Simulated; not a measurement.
# CH3BClN: a spread of methods and bases

Aim: run CH3BClN under a spread of inputs, and see what each costs and gives.

Program: an electronic-structure code, Gaussian basis. Level of theory: the settings change from run to run. These are calculated values, not measurements.

## (1) The relaxed structure

An earlier PBE0-D4 in a triple-zeta def2 set relaxation fixed the geometry.

SMILES `B/N=C\Cl`, 7 atoms, charge 0, spin multiplicity 1.

Atoms are counted from 1 here; the program's logs count them from 0.

Bond lengths: B1–N2 1.362 Å, B1–H5 1.195 Å, B1–H6 1.195 Å, N2–C3 1.226 Å, C3–Cl4 1.745 Å, C3–H7 1.088 Å. Angles: N2–B1–H5 118.6°, N2–B1–H6 118.6°, H5–B1–H6 122.7°, B1–N2–C3 176.1°, N2–C3–Cl4 123.5°, N2–C3–H7 125.0°, Cl4–C3–H7 111.5°.

As a file:

```mol
CH3BClN
  3D, bonds by distance, orders not assigned

  7  6  0  0  0  0  0  0  0  0999 V2000
   -0.1968    1.3293   -0.1773 B   0  0
   -0.1153   -0.0143    0.0282 N   0  0
    0.0387   -1.2193    0.1901 C   0  0
    1.5531   -2.0433   -0.0824 Cl  0  0
   -0.5129    1.7248   -1.2603 H   0  0
    0.0312    2.0638    0.7379 H   0  0
   -0.7368   -1.9090    0.5179 H   0  0
  1  2  8  0
  2  3  8  0
  3  4  8  0
  1  5  8  0
  1  6  8  0
  3  7  8  0
M  END
```

## (2) wB97X-V/6-31++G**

Set apart from the defaults: charge +1, multiplicity 2, atoms shaken by 0.03 Å.

Contents of in.yaml:

```yaml
crystal:
  periodic: [false, false, false]
  atoms:
    - {symbol: B, position_ang: [-0.175457, 1.331435, -0.162326]}
    - {symbol: N, position_ang: [-0.119518, -0.006777, 0.017391]}
    - {symbol: C, position_ang: [0.060331, -1.231861, 0.201120]}
    - {symbol: Cl, position_ang: [1.575564, -2.017630, -0.069566]}
    - {symbol: H, position_ang: [-0.504957, 1.709962, -1.242404]}
    - {symbol: H, position_ang: [0.058518, 2.027140, 0.691065]}
    - {symbol: H, position_ang: [-0.763070, -1.873727, 0.554858]}
basis:
  gaussian: {orbitals: "6-31++G**"}
total_charge: 1
magnetization: {spin_polarized: true, initial_magnetization: 1}
hamiltonian: {xc: {name: wB97X-V}}
```

Started as:

```sh
> dft run in.yaml --threads 2 --pin off --events-out ev --progress --plain --max-ram 4352MiB
```

The log of the run:

```text
Functional definition: wB97X-V
  name "wB97X-V"
  cite "Mardirossian & Head-Gordon, Phys. Chem. Chem. Phys. 16, 9904 (2014) doi:10.1039/C3CP54374A"
  cite "Becke, J. Chem. Phys. 107, 8554 (1997) doi:10.1063/1.475007"
  cite "Vydrov & Van Voorhis, J. Chem. Phys. 133, 244103 (2010) doi:10.1063/1.3521275"
  parameter omega = 0.3/bohr
  parameter cx = 0.167
  parameter cx1 = 0.603
  parameter cx2 = 1.194
  parameter css0 = 0.556
  parameter css1 = -0.257
  parameter cos0 = 1.219
  parameter cos1 = -1.850
  parameter b = 6.0
  parameter c = 0.01
  exchange = spin_sum(e_x_unif_sr(omega)*poly(b97_u_x, 1 - cx, cx1, cx2)) + cx*exact_x_sr(omega) + exact_x_lr(omega)
  correlation = spin_sum(e_c_pw_same_spin*poly(b97_u_same, css0, css1))
      + integral(e_c_pw_opposite_spin*poly(b97_u_opposite, cos0, cos1)) + vv10(b, c)
1008 factors; their error is unknown
239 factors; integrals over basis functions are off by at most 2.0e-5 eV
mean field evaluation 1: about -15752.3622 eV, gradient 4.4e1 eV
mean field evaluation 2: about -15748.3939 eV, gradient 5.2e1 eV
mean field evaluation 4: about -15760.6083 eV, gradient 1.8e0 eV
mean field evaluation 8: about -15760.6393 eV, gradient 1.5e-1 eV
mean field evaluation 16: about -15760.6752 eV, gradient 1.4e-2 eV
mean field evaluation 32: about -15760.6878 eV, gradient 2.0e-6 eV
mean field -15760.68778775 eV, -579.1945932220 hartree, gradient 2.0e-6 eV, S^2 0.766077; 2 other end points of the search recorded, 0 dependent functions left out
reference -15760.68778495 eV, -579.1945931189 hartree; 19, 18 occupied and 79, 80 virtual orbitals, 1008 factors
Total energy: -15760.68778495 eV, -579.1945931189 hartree
```

It took 23 s on 2 threads of Intel Xeon Platinum 8559C, shared host; peak memory 0.48 GiB.

⟨S²⟩ 0.766.

## (3) r2SCAN0/6-31G

Options: the search for lower states set to light.

Contents of in.yaml:

```yaml
crystal:
  periodic: [false, false, false]
  atoms:
    - {symbol: B, position_ang: [-0.196794, 1.329311, -0.177313]}
    - {symbol: N, position_ang: [-0.115287, -0.014285, 0.028246]}
    - {symbol: C, position_ang: [0.038659, -1.219328, 0.190143]}
    - {symbol: Cl, position_ang: [1.553074, -2.043321, -0.082352]}
    - {symbol: H, position_ang: [-0.512863, 1.724755, -1.260279]}
    - {symbol: H, position_ang: [0.031185, 2.063831, 0.737864]}
    - {symbol: H, position_ang: [-0.736774, -1.908965, 0.517890]}
basis:
  gaussian: {orbitals: 6-31G}
hamiltonian: {xc: {name: r2SCAN0}}
scf: {lower_state_search: light}
output: {forces: true}
```

Launched as before.

The log of the run:

```text
Functional definition: r2SCAN0
  name "r2SCAN0"
  cite "Bursch, Neugebauer, Ehlert & Grimme, J. Chem. Phys. 156, 134105 (2022) doi:10.1063/5.0086040"
  cite "Furness, Kaplan, Ning, Perdew & Sun, J. Phys. Chem. Lett. 11, 8208 (2020) doi:10.1021/acs.jpclett.0c02405"
  cite "Furness, Kaplan, Ning, Perdew & Sun, J. Phys. Chem. Lett. 11, 9248 (2020) doi:10.1021/acs.jpclett.0c03077"
  parent r2scan
  parameter a = 0.25
  parameter k0 = 0.174
  parameter k1 = 0.065
  parameter a1 = 4.9479
  exchange = (1 - a)*r2scan_x(k0 = k0, k1 = k1, a1 = a1) + a*exact_x
  correlation = r2scan_c
622 factors; integrals over basis functions are off by at most 2.5e-4 eV
mean field evaluation 1: about -15766.1366 eV, gradient 3.7e1 eV
mean field evaluation 2: about -15760.4951 eV, gradient 6.2e1 eV
mean field evaluation 4: about -15769.1505 eV, gradient 1.8e0 eV
mean field evaluation 8: about -15769.3192 eV, gradient 2.1e-1 eV
mean field evaluation 16: about -15769.3193 eV, gradient 2.8e-5 eV
mean field -15769.31930512 eV, -579.5117956345 hartree, gradient 2.8e-5 eV, S^2 0.000000; 0 other end points of the search recorded, 0 dependent functions left out
the calculation of the forces begins
reference -15769.31931046 eV, -579.5117958307 hartree; 19, 19 occupied and 27, 27 virtual orbitals, 622 factors
Total energy: -15769.31931046 eV, -579.5117958307 hartree
Atom 0 at    -0.196794     1.329311    -0.177313 Å, force    -0.034627     0.214945    -0.027631 eV/Å
Atom 1 at    -0.115287    -0.014285     0.028246 Å, force    -0.092973     0.643869    -0.084430 eV/Å
Atom 2 at     0.038659    -1.219328     0.190143 Å, force    -1.535078    -0.101624     0.436402 eV/Å
Atom 3 at     1.553074    -2.043321    -0.082352 Å, force     1.467060    -0.842387    -0.256976 eV/Å
Atom 4 at    -0.512863     1.724755    -1.260279 Å, force     0.036753    -0.001227     0.122145 eV/Å
Atom 5 at     0.031185     2.063831     0.737864 Å, force    -0.028655    -0.042371    -0.116486 eV/Å
Atom 6 at    -0.736774    -1.908965     0.517890 Å, force     0.187520     0.128795    -0.073024 eV/Å
Dipole moment:    -0.255502    -0.137869     0.092845 e Å
```

Run time: 1.6 s. Hardware: 2 threads of Intel Xeon Platinum 8559C, shared host.

Largest force 1.711 eV/Å, dipole 1.46 D.

## (4) LC-wPBE/cc-pVTZ

in.yaml, as its differences from that of step 3:

```diff
@@ -11,5 +11,4 @@
 basis:
-  gaussian: {orbitals: 6-31G}
-hamiltonian: {xc: {name: r2SCAN0}}
-scf: {lower_state_search: light}
+  gaussian: {orbitals: cc-pVTZ}
+hamiltonian: {xc: {name: LC-wPBE}}
 output: {forces: true}
```

Same command.

The log of the run:

```text
Functional definition: LC-wPBE
  name "LC-wPBE"
  cite "Vydrov & Scuseria, J. Chem. Phys. 125, 234109 (2006) doi:10.1063/1.2409292"
  cite "Heyd & Scuseria, J. Chem. Phys. 120, 7274 (2004) doi:10.1063/1.1668634"
  cite "Ernzerhof & Perdew, J. Chem. Phys. 109, 3313 (1998) doi:10.1063/1.476928"
  cite "Perdew, Burke & Ernzerhof, Phys. Rev. Lett. 77, 3865 (1996) doi:10.1103/PhysRevLett.77.3865"
  parent pbe
  parameter omega = 0.4/bohr
  exchange = pbe_x_sr(omega) + exact_x_lr(omega)
  correlation = pbe_c
1004 factors; their error is unknown
281 factors; integrals over basis functions are off by at most 4.4e-5 eV
mean field evaluation 1: about -15767.0630 eV, gradient 4.2e1 eV
mean field evaluation 2: about -15766.1533 eV, gradient 4.8e1 eV
mean field evaluation 4: about -15770.4704 eV, gradient 1.3e0 eV
mean field evaluation 8: about -15770.4812 eV, gradient 4.7e-2 eV
mean field evaluation 16: about -15770.4549 eV, gradient 5.5e-5 eV
mean field -15770.45493703 eV, -579.5535293374 hartree, gradient 5.5e-5 eV, S^2 0.000000; 0 other end points of the search recorded, 0 dependent functions left out
the calculation of the forces begins
reference -15770.45493703 eV, -579.5535293377 hartree; 19, 19 occupied and 147, 147 virtual orbitals, 1004 factors
Total energy: -15770.45493703 eV, -579.5535293377 hartree
Atom 0 at    -0.196794     1.329311    -0.177313 Å, force    -0.030476     0.281635    -0.040237 eV/Å
Atom 1 at    -0.115287    -0.014285     0.028246 Å, force     0.075968    -0.404327     0.047109 eV/Å
Atom 2 at     0.038659    -1.219328     0.190143 Å, force     0.065086     0.047512    -0.024195 eV/Å
Atom 3 at     1.553074    -2.043321    -0.082352 Å, force    -0.148656     0.120252     0.019649 eV/Å
Atom 4 at    -0.512863     1.724755    -1.260279 Å, force     0.023501    -0.040726     0.067601 eV/Å
Atom 5 at     0.031185     2.063831     0.737864 Å, force    -0.009842    -0.061817    -0.053369 eV/Å
Atom 6 at    -0.736774    -1.908965     0.517890 Å, force     0.024419     0.057470    -0.016558 eV/Å
Dipole moment:    -0.195987    -0.199309     0.087071 e Å
```

It took 1.9 s on 2 threads of Intel Xeon Platinum 8559C, shared host.

Largest force 0.414 eV/Å, dipole 1.41 D.

## (5) r2SCANh/6-31G

Options: unrestricted orbitals, atoms shaken by 0.15 Å, D4 dispersion.

Contents of in.yaml:

```yaml
crystal:
  periodic: [false, false, false]
  atoms:
    - {symbol: B, position_ang: [-0.352526, 1.340406, -0.290061]}
    - {symbol: N, position_ang: [-0.112031, -0.073417, 0.048686]}
    - {symbol: C, position_ang: [0.025406, -1.313421, 0.118630]}
    - {symbol: Cl, position_ang: [1.776702, -2.050405, 0.185353]}
    - {symbol: H, position_ang: [-0.404250, 2.012223, -1.179971]}
    - {symbol: H, position_ang: [0.044748, 2.100023, 0.888881]}
    - {symbol: H, position_ang: [-0.790194, -1.760865, 0.239143]}
basis:
  gaussian: {orbitals: 6-31G}
magnetization: {spin_polarized: true, initial_magnetization: 0}
hamiltonian: {xc: {name: r2SCANh}, dispersion: d4}
output: {forces: true}
```

Same command.

The log of the run:

```text
Functional definition: r2SCANh
  name "r2SCANh"
  cite "Bursch, Neugebauer, Ehlert & Grimme, J. Chem. Phys. 156, 134105 (2022) doi:10.1063/5.0086040"
  cite "Furness, Kaplan, Ning, Perdew & Sun, J. Phys. Chem. Lett. 11, 8208 (2020) doi:10.1021/acs.jpclett.0c02405"
  cite "Furness, Kaplan, Ning, Perdew & Sun, J. Phys. Chem. Lett. 11, 9248 (2020) doi:10.1021/acs.jpclett.0c03077"
  parent r2scan
  parameter a = 0.1
  parameter k0 = 0.174
  parameter k1 = 0.065
  parameter a1 = 4.9479
  exchange = (1 - a)*r2scan_x(k0 = k0, k1 = k1, a1 = a1) + a*exact_x
  correlation = r2scan_c
622 factors; integrals over basis functions are off by at most 3.0e-4 eV
mean field evaluation 1: about -15764.7338 eV, gradient 2.6e1 eV
mean field evaluation 2: about -15754.2932 eV, gradient 5.2e1 eV
mean field evaluation 4: about -15767.4882 eV, gradient 3.2e0 eV
mean field evaluation 8: about -15767.6078 eV, gradient 7.1e-2 eV
mean field -15767.60783286 eV, -579.4489001890 hartree, gradient 4.7e-5 eV, S^2 0.000000; 0 other end points of the search recorded, 0 dependent functions left out
the calculation of the forces begins
reference -15767.60783980 eV, -579.4489004443 hartree; 19, 19 occupied and 27, 27 virtual orbitals, 622 factors
Total energy: -15767.64108162 eV, -579.4501220585 hartree
Atom 0 at    -0.352526     1.340406    -0.290061 Å, force     3.130646    -2.260057     6.599843 eV/Å
Atom 1 at    -0.112031    -0.073417     0.048686 Å, force    -0.282388     3.193041    -2.662554 eV/Å
Atom 2 at     0.025406    -1.313421     0.118630 Å, force     6.558832     6.294976    -0.459077 eV/Å
Atom 3 at     1.776702    -2.050405     0.185353 Å, force    -1.270797    -0.062034    -0.131570 eV/Å
Atom 4 at    -0.404250     2.012223    -1.179971 Å, force    -0.566947     0.372217    -2.296573 eV/Å
Atom 5 at     0.044748     2.100023     0.888881 Å, force    -1.390682    -1.518828    -2.285730 eV/Å
Atom 6 at    -0.790194    -1.760865     0.239143 Å, force    -6.178665    -6.019314     1.235660 eV/Å
Dipole moment:    -0.457896    -0.072977    -0.129796 e Å
```

Wall time 2 s (2 threads of Intel Xeon Platinum 8559C, shared host).

Largest force 9.103 eV/Å, dipole 2.31 D, ⟨S²⟩ 0.000.

[end of part 1 of 2]
